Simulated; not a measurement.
# C4H13InN2S: one molecule under many settings, part 2 of 2

Gaussian basis; the settings change from run to run. The steps go on from the part before.

## 6. r2SCAN0/ANO-RCC-VTZP

Set apart from the defaults: multiplicity 3, finite nuclei.

in.yaml reads:

```yaml
crystal:
  periodic: [false, false, false]
  atoms:
    - {symbol: C, position_ang: [1.112352, -1.115310, -2.711564]}
    - {symbol: N, position_ang: [0.926212, -0.862481, -1.307680]}
    - {symbol: C, position_ang: [1.852950, -1.587133, -0.481883]}
    - {symbol: In, position_ang: [-0.618292, 0.223713, -0.627289]}
    - {symbol: S, position_ang: [-2.261828, 0.855857, -2.237252]}
    - {symbol: N, position_ang: [-0.793843, 0.840828, 1.276150]}
    - {symbol: C, position_ang: [-2.017644, 1.373474, 1.808945]}
    - {symbol: C, position_ang: [0.246975, 0.737775, 2.262530]}
    - {symbol: H, position_ang: [2.121119, -0.822704, -3.042640]}
    - {symbol: H, position_ang: [0.396713, -0.551807, -3.315254]}
    - {symbol: H, position_ang: [0.989176, -2.181745, -2.959356]}
    - {symbol: H, position_ang: [1.664668, -1.414575, 0.579717]}
    - {symbol: H, position_ang: [2.895021, -1.293696, -0.685748]}
    - {symbol: H, position_ang: [1.788110, -2.674079, -0.651158]}
    - {symbol: H, position_ang: [-2.835088, 1.752936, -1.418109]}
    - {symbol: H, position_ang: [-2.417363, 0.750483, 2.625099]}
    - {symbol: H, position_ang: [-1.876339, 2.386636, 2.217519]}
    - {symbol: H, position_ang: [-2.792774, 1.433802, 1.040853]}
    - {symbol: H, position_ang: [0.450247, 1.713478, 2.731536]}
    - {symbol: H, position_ang: [1.184455, 0.394004, 1.820570]}
    - {symbol: H, position_ang: [-0.014834, 0.040544, 3.075005]}
basis:
  gaussian: {orbitals: ANO-RCC-VTZP, nuclear_model: gaussian}
magnetization: {spin_polarized: true, initial_magnetization: 2}
hamiltonian: {xc: {name: r2SCAN0}}
output: {forces: true}
```

On the command line:

```sh
$ dft run in.yaml --threads 4 --pin off --events-out ev --progress --plain --max-ram 66560MiB --backend cuda --devices 0, --max-vram 37GiB
```

Log (excerpt; [...] marks lines left out):

```text
Functional definition: r2SCAN0
  name "r2SCAN0"
  cite "Bursch, Neugebauer, Ehlert & Grimme, J. Chem. Phys. 156, 134105 (2022) doi:10.1063/5.0086040"
  cite "Furness, Kaplan, Ning, Perdew & Sun, J. Phys. Chem. Lett. 11, 8208 (2020) doi:10.1021/acs.jpclett.0c02405"
  cite "Furness, Kaplan, Ning, Perdew & Sun, J. Phys. Chem. Lett. 11, 9248 (2020) doi:10.1021/acs.jpclett.0c03077"
  parent r2scan
[...]
3254 factors; their error is unknown
[...]
mean field -178226.51901759 eV, -6549.7037676228 hartree, gradient 9.6e-6 eV, S^2 2.036354; 4 other end points of the search recorded, 0 dependent functions left out
[...]
reference -178226.51906977 eV, -6549.7037695406 hartree; 59, 57 occupied and 405, 407 virtual orbitals, 3254 factors
Total energy: -178226.51906977 eV, -6549.7037695406 hartree
Relativity: scalar
[...]
Atom 11 at     1.664668    -1.414575     0.579717 Å, force    -0.109345     0.033806    -0.197415 eV/Å
Atom 12 at     2.895021    -1.293696    -0.685748 Å, force    -0.237548    -0.065197    -0.052633 eV/Å
Atom 13 at     1.788110    -2.674079    -0.651158 Å, force    -0.008792     0.282241    -0.043161 eV/Å
Atom 14 at    -2.835088     1.752936    -1.418109 Å, force     0.057026    -0.078407    -0.104520 eV/Å
Atom 15 at    -2.417363     0.750483     2.625099 Å, force     0.226868     0.113114    -0.172654 eV/Å
Atom 16 at    -1.876339     2.386636     2.217519 Å, force     0.028996    -0.254295    -0.046306 eV/Å
Atom 17 at    -2.792774     1.433802     1.040853 Å, force     0.220123    -0.093769     0.033163 eV/Å
Atom 18 at     0.450247     1.713478     2.731536 Å, force    -0.098667    -0.224039    -0.070104 eV/Å
Atom 19 at     1.184455     0.394004     1.820570 Å, force    -0.209949     0.016025    -0.056776 eV/Å
Atom 20 at    -0.014834     0.040544     3.075005 Å, force    -0.064780     0.190534    -0.224428 eV/Å
Dipole moment:     0.803675    -0.086413     0.772511 e Å
```

Run time: 40 s. Hardware: 1 × H100 (card shared with other runs) with 4 threads, shared host; peak host memory 2.1 GiB.

Largest force 3.217 eV/Å, dipole 5.37 D, ⟨S²⟩ 2.036.

## 7. wB97/def2-SVPD

Set apart from the defaults: charge +1, multiplicity 2.

in.yaml: that of step 6 with these lines changed.

```diff
@@ -25,5 +25,5 @@
 basis:
-  gaussian: {orbitals: ANO-RCC-VTZP, nuclear_model: gaussian}
-magnetization: {spin_polarized: true, initial_magnetization: 2}
-hamiltonian: {xc: {name: r2SCAN0}}
-output: {forces: true}
+  gaussian: {orbitals: def2-SVPD}
+total_charge: 1
+magnetization: {spin_polarized: true, initial_magnetization: 1}
+hamiltonian: {xc: {name: wB97}}
```

On the command line:

```sh
$ dft run in.yaml --threads 4 --pin off --events-out ev --progress --plain --max-ram 66560MiB --backend cpu
```

Log (excerpt; [...] marks lines left out):

```text
Functional definition: wB97
  name "wB97"
  cite "Chai & Head-Gordon, J. Chem. Phys. 128, 084106 (2008) doi:10.1063/1.2834918"
  cite "Becke, J. Chem. Phys. 107, 8554 (1997) doi:10.1063/1.475007"
[...]
  # The coefficients of nought are those of the uniform gas.
[...]
      + integral(e_c_pw_opposite_spin*poly(b97_u_opposite, 1, cos1, cos2, cos3, cos4))
2481 factors; their error is unknown
1184 factors; integrals over basis functions are off by at most 2.1e-5 eV
[...]
mean field -23333.30625298 eV, -857.4831889139 hartree, gradient 3.0e-5 eV, S^2 0.760623; 2 other end points of the search recorded, 0 dependent functions left out
reference -23333.30623309 eV, -857.4831881831 hartree; 44, 43 occupied and 239, 240 virtual orbitals, 2481 factors
Total energy: -23333.30623309 eV, -857.4831881831 hartree
```

Run time: 2.9 min. Hardware: 4 threads, shared host.

⟨S²⟩ 0.761.

## 8. wB97X/def2-mTZVPP

in.yaml: that of step 7 with these lines changed.

```diff
@@ -25,5 +25,4 @@
 basis:
-  gaussian: {orbitals: def2-SVPD}
-total_charge: 1
-magnetization: {spin_polarized: true, initial_magnetization: 1}
-hamiltonian: {xc: {name: wB97}}
+  gaussian: {orbitals: def2-mTZVPP}
+hamiltonian: {xc: {name: wB97X}}
+output: {forces: true}
```

The command is unchanged.

Log (excerpt; [...] marks lines left out):

```text
Functional definition: wB97X
  name "wB97X"
  cite "Chai & Head-Gordon, J. Chem. Phys. 128, 084106 (2008) doi:10.1063/1.2834918"
  cite "Becke, J. Chem. Phys. 107, 8554 (1997) doi:10.1063/1.475007"
[...]
  # The coefficients of nought are those of the uniform gas.
[...]
      + exact_x_lr(omega)
[...]
      + integral(e_c_pw_opposite_spin*poly(b97_u_opposite, 1, cos1, cos2, cos3, cos4))
2437 factors; integrals over basis functions are off by at most 1.2e-3 eV
577 factors; integrals over basis functions are off by at most 5.0e-6 eV
[...]
mean field -23351.47304121 eV, -858.1508060677 hartree, gradient 7.0e-5 eV, S^2 0.000000; 0 other end points of the search recorded, 0 dependent functions left out
[...]
reference -23351.47299434 eV, -858.1508043451 hartree; 44, 44 occupied and 208, 208 virtual orbitals, 2437 factors
Total energy: -23351.47299434 eV, -858.1508043451 hartree
[...]
Atom 11 at     1.664668    -1.414575     0.579717 Å, force    -0.010536     0.008798     0.028940 eV/Å
Atom 12 at     2.895021    -1.293696    -0.685748 Å, force    -0.027398     0.002892     0.005655 eV/Å
Atom 13 at     1.788110    -2.674079    -0.651158 Å, force    -0.011679     0.027957     0.004599 eV/Å
Atom 14 at    -2.835088     1.752936    -1.418109 Å, force    -0.025327    -0.002625    -0.046917 eV/Å
Atom 15 at    -2.417363     0.750483     2.625099 Å, force     0.012782     0.007334    -0.026266 eV/Å
Atom 16 at    -1.876339     2.386636     2.217519 Å, force    -0.000281    -0.021333    -0.016544 eV/Å
Atom 17 at    -2.792774     1.433802     1.040853 Å, force    -0.020923     0.004905    -0.013714 eV/Å
Atom 18 at     0.450247     1.713478     2.731536 Å, force    -0.002866    -0.021312    -0.021567 eV/Å
Atom 19 at     1.184455     0.394004     1.820570 Å, force     0.022337    -0.009451    -0.017476 eV/Å
Atom 20 at    -0.014834     0.040544     3.075005 Å, force    -0.002227     0.010160    -0.031564 eV/Å
Dipole moment:     0.177250    -0.030034     0.351929 e Å
```

It took 48 s on 4 threads, shared host.

Largest force 0.273 eV/Å, dipole 1.90 D.

## 9. BLYP/def2-SVP

This run has relativity set to none.

in.yaml: that of step 8 with these lines changed.

```diff
@@ -25,4 +25,4 @@
 basis:
-  gaussian: {orbitals: def2-mTZVPP}
-hamiltonian: {xc: {name: wB97X}}
+  gaussian: {orbitals: def2-SVP}
+hamiltonian: {xc: {name: BLYP}, pseudopotentials: {relativity: none}}
 output: {forces: true}
```

Launched as before.

Log (excerpt; [...] marks lines left out):

```text
Functional definition: BLYP
  name "BLYP"
  cite "Becke, Phys. Rev. A 38, 3098 (1988) doi:10.1103/PhysRevA.38.3098"
  cite "Lee, Yang & Parr, Phys. Rev. B 37, 785 (1988) doi:10.1103/PhysRevB.37.785"
[...]
2251 factors; their error is unknown
[...]
mean field -23335.08873753 eV, -857.5486940128 hartree, gradient 4.7e-5 eV, S^2 0.000000; 0 other end points of the search recorded, 0 dependent functions left out
[...]
reference -23335.08916668 eV, -857.5487097841 hartree; 44, 44 occupied and 149, 149 virtual orbitals, 2251 factors
Total energy: -23335.08916668 eV, -857.5487097841 hartree
Atom 0 at     1.112352    -1.115310    -2.711564 Å, force    -0.078427     0.071997    -0.030558 eV/Å
Atom 1 at     0.926212    -0.862481    -1.307680 Å, force     0.323936    -0.152217    -0.126874 eV/Å
Atom 2 at     1.852950    -1.587133    -0.481883 Å, force    -0.048364     0.039907     0.088192 eV/Å
[...]
Atom 11 at     1.664668    -1.414575     0.579717 Å, force    -0.050487     0.057015     0.530528 eV/Å
Atom 12 at     2.895021    -1.293696    -0.685748 Å, force     0.568996     0.095633    -0.074987 eV/Å
Atom 13 at     1.788110    -2.674079    -0.651158 Å, force     0.027534    -0.578579    -0.054050 eV/Å
Atom 14 at    -2.835088     1.752936    -1.418109 Å, force    -0.227600     0.365729     0.309164 eV/Å
Atom 15 at    -2.417363     0.750483     2.625099 Å, force    -0.253310    -0.276403     0.448517 eV/Å
Atom 16 at    -1.876339     2.386636     2.217519 Å, force     0.012267     0.525194     0.251058 eV/Å
Atom 17 at    -2.792774     1.433802     1.040853 Å, force    -0.410412     0.047243    -0.346398 eV/Å
Atom 18 at     0.450247     1.713478     2.731536 Å, force     0.144052     0.475634     0.293207 eV/Å
Atom 19 at     1.184455     0.394004     1.820570 Å, force     0.480249    -0.168713    -0.169269 eV/Å
Atom 20 at    -0.014834     0.040544     3.075005 Å, force    -0.086750    -0.336921     0.467848 eV/Å
Dipole moment:     0.135528     0.001753     0.296088 e Å
```

Wall time 9.5 s (4 threads, shared host).

Largest force 0.970 eV/Å, dipole 1.56 D.

## 10. The runs in one table

| level | charge | multiplicity | geometry | functions | energy (eV) | time |
| --- | --- | --- | --- | --- | --- | --- |
| B2GP-PLYP/def2-SVP | 0 | 3 | shaken, point charge | 193 | -23292.708 | 2.4 min |
| CAM-B3LYP/def2-mTZVPP | 0 | 1 | shaken | 252 | -23324.536 | 57 s |
| revPBE0/def2-mTZVPP | 0 | 1 | shaken | 252 | -23347.250 | 62 s |
| PBEsol/def2-mTZVPP | 0 | 3 | relaxed | 252 | -23281.227 | 70 s |
| r2SCAN0/ANO-RCC-VTZP | 0 | 3 | relaxed | 464 | -178226.519 | 40 s |
| wB97/def2-SVPD | 1 | 2 | relaxed | 283 | -23333.306 | 2.9 min |
| wB97X/def2-mTZVPP | 0 | 1 | relaxed | 252 | -23351.473 | 48 s |
| BLYP/def2-SVP | 0 | 1 | relaxed | 193 | -23335.089 | 9.5 s |

## 11. Results

What follows sums up all 2 parts.

| quantity | value |
| --- | --- |
| runs | 8 |
| quickest | BLYP/def2-SVP, 9.5 s |
| slowest | wB97/def2-SVPD, 2.9 min |
| spread of total energies, same state and geometry | 16.4 eV |
| dipole, same state and geometry | 1.56 to 1.90 D |

What this shows: wB97/def2-SVPD took 18 times as long as BLYP/def2-SVP. The jobs differ in tasks and options as well as level. The totals spread over 16 eV; they can't be compared across methods or bases. At the PBE0-D4/def2-TZVP geometry and in the same state, runs without warnings or point charges leave forces up to 0.97 eV/Å (BLYP/def2-SVP), against 5.4 eV/Å where the atoms were moved.

Hardware used for the timed runs behind this: 4 threads (processor not recorded), plus one NVIDIA H100 GPU for one of the runs. Some GPUs were shared with other jobs. The program was a development build.
